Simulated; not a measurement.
# Hf2Rh: a trial structure relaxed, part 2 of 2

Aim: relax Hf2Rh from this start, structure listed in a database for this formula (Fd-3m, No. 227), and see where it ends.

DFT PBE, scalar-relativistic, plane waves, PAW.

## Step 4: Variant: ecutrho_ratio 9, mixing.algorithm broyden, mixing.beta 0.9, chi_scale 0.1

input.yaml reads:

```yaml
crystal:
  lattice:
    - [0.0, 6.1816211304, 6.1816211304]
    - [6.1816211304, 0.0, 6.1816211304]
    - [6.1816211304, 6.1816211304, 0.0]
  atoms:
    - { symbol: Hf, position: [0.125, 0.625, 0.625] }
    - { symbol: Hf, position: [0.625, 0.125, 0.625] }
    - { symbol: Hf, position: [0.625, 0.625, 0.125] }
    - { symbol: Hf, position: [0.625, 0.625, 0.625] }
    - { symbol: Hf, position: [0.8139024306, 0.8139024306, 0.1860975694] }
    - { symbol: Hf, position: [0.1860975694, 0.1860975694, 0.8139024306] }
    - { symbol: Hf, position: [0.8139024306, 0.1860975694, 0.8139024306] }
    - { symbol: Hf, position: [0.1860975694, 0.8139024306, 0.1860975694] }
    - { symbol: Hf, position: [0.1860975694, 0.8139024306, 0.8139024306] }
    - { symbol: Hf, position: [0.8139024306, 0.1860975694, 0.1860975694] }
    - { symbol: Hf, position: [0.4360975694, 0.4360975694, 0.0639024306] }
    - { symbol: Hf, position: [0.0639024306, 0.0639024306, 0.4360975694] }
    - { symbol: Hf, position: [0.4360975694, 0.0639024306, 0.4360975694] }
    - { symbol: Hf, position: [0.0639024306, 0.4360975694, 0.0639024306] }
    - { symbol: Hf, position: [0.0639024306, 0.4360975694, 0.4360975694] }
    - { symbol: Hf, position: [0.4360975694, 0.0639024306, 0.0639024306] }
    - { symbol: Rh, position: [0.7896860874, 0.4034379709, 0.4034379709] }
    - { symbol: Rh, position: [0.4034379709, 0.7896860874, 0.4034379709] }
    - { symbol: Rh, position: [0.4034379709, 0.4034379709, 0.7896860874] }
    - { symbol: Rh, position: [0.4034379709, 0.4034379709, 0.4034379709] }
    - { symbol: Rh, position: [0.4603139126, 0.8465620291, 0.8465620291] }
    - { symbol: Rh, position: [0.8465620291, 0.4603139126, 0.8465620291] }
    - { symbol: Rh, position: [0.8465620291, 0.8465620291, 0.4603139126] }
    - { symbol: Rh, position: [0.8465620291, 0.8465620291, 0.8465620291] }
basis:
  ecutwfc: 420
  ecutrho_ratio: 9
kpoints:
  mp_grid: { grid: [6, 6, 6] }
hamiltonian:
  xc: pbe
scf:
  occupations: { method: gaussian, width: 0.1 }
  mixing: { algorithm: broyden, beta: 0.9 }
  initial_density: { chi_scale: 0.1 }
output:
  forces: true
  eigenvalues: true
  stress: true
```

The run is started by

```sh
> dft run input.yaml --threads 4 --pin off --max-ram 10240MiB --backend cpu --events-out ev --progress --plain --runs-dir out
```

Log, shortened:

```text
Warning: RAYON_NUM_THREADS=4 ignored (pool sized by the plan → 4); use --threads N
[...]
Pseudopotentials: kind: paw
Pseudopotential: Hf, paw, valence charge 26, recommended cutoff 420 eV (normal), Hf.paw
Pseudopotential: Rh, paw, valence charge 17, recommended cutoff 420 eV (normal), Rh.paw
Functional definition: PBE
[...]
Crystal: 24 atoms, lattice volume = 472.430 Å³
Basis set: ecut = 420 eV, 9257 PW (Γ), exchange–correlation on 180×180×180 points (8 copies of the dense FFT grid, shifted against one another)
Bands: 332, of which v1, the nominal top of the filled ones, is band 276 counted from 1 (275 counted from 0)
Symmetry: 48 space group operations
Space group: Fd-3m (ITA 227), of the structure as read, at distance tolerance 7.8e-5 Å
k-points: 16 of 216
[...]
Free energy (F): -302779.161577 eV
[...]
E sigma→0 (E₀):  -302779.101053 eV
Entropy (-TS):   -0.121048 eV (-5.044 meV/atom)
Fermi energy:    20.322839 eV
[...]
--- Forces (eV/Å), atoms counted from 1 ---
  atom   1  Hf     0.00000000     0.00000000     0.00000000
  atom   2  Hf     0.00000000    -0.00000000    -0.00000000
  atom   3  Hf     0.00000000     0.00000000     0.00000000
  atom   4  Hf     0.00000000    -0.00000000    -0.00000000
  atom   5  Hf     0.00000000    -0.00000000    -0.00658539
  atom   6  Hf     0.00000000     0.00000000     0.00658539
  atom   7  Hf    -0.00000000    -0.00658539    -0.00000000
  atom   8  Hf     0.00000000     0.00658539    -0.00000000
[...]
--- Stress (GPa, compression-positive) ---
        0.043042      -0.000000       0.000000
        0.000000       0.043042      -0.000000
       -0.000000       0.000000       0.043042
  P = ⅓ Tr σ = 0.0430 GPa (0.430 kbar)
--- Band table (eV; the first three rows and the last of 16) ---
[...]
```

Run time: 54 s. Hardware: 4 threads of Intel Xeon 6975P-C (Granite Rapids), shared host; peak memory 4.3 GiB.

```csv
run,ending,energy change,pressure (GPa),gap (eV),force (eV/Å),cycles,time
step 3,converged,0,0.0,0.00,0.02,-,3.4 min
variant,converged,0.0 meV/atom,0.0,0.00,0.02,16,54 s
```

Changing the numerical grids, mixing and start hardly moves the energy: 0.0 meV/atom.

## Step 5: Results

The summary covers parts 1 to 2. Changes of volume or cell count from the first structure of part 1.

Formation energies count from the elements, computed with the same settings in runs not shown here.

```
                          quantity                                                                         value
               cell (conventional)  a = 12.363 Å, b = 12.363 Å, c = 12.363 Å, α = 90.00°, β = 90.00°, γ = 90.00°
                       space group                                                               Fd-3m (No. 227)
                            volume                                                                 19.68 Å³/atom
                   gap on the mesh                                                                  none (metal)
formation energy from the elements                                                                -0.592 eV/atom
```

The space group stayed Fd-3m, and from the first guess the volume went from 19.29 to 19.68 Å³/atom. With -0.59 eV/atom it lies under the elements, which doesn't yet make it stable against other compounds of them. Spin-orbit coupling is left out for Hf.
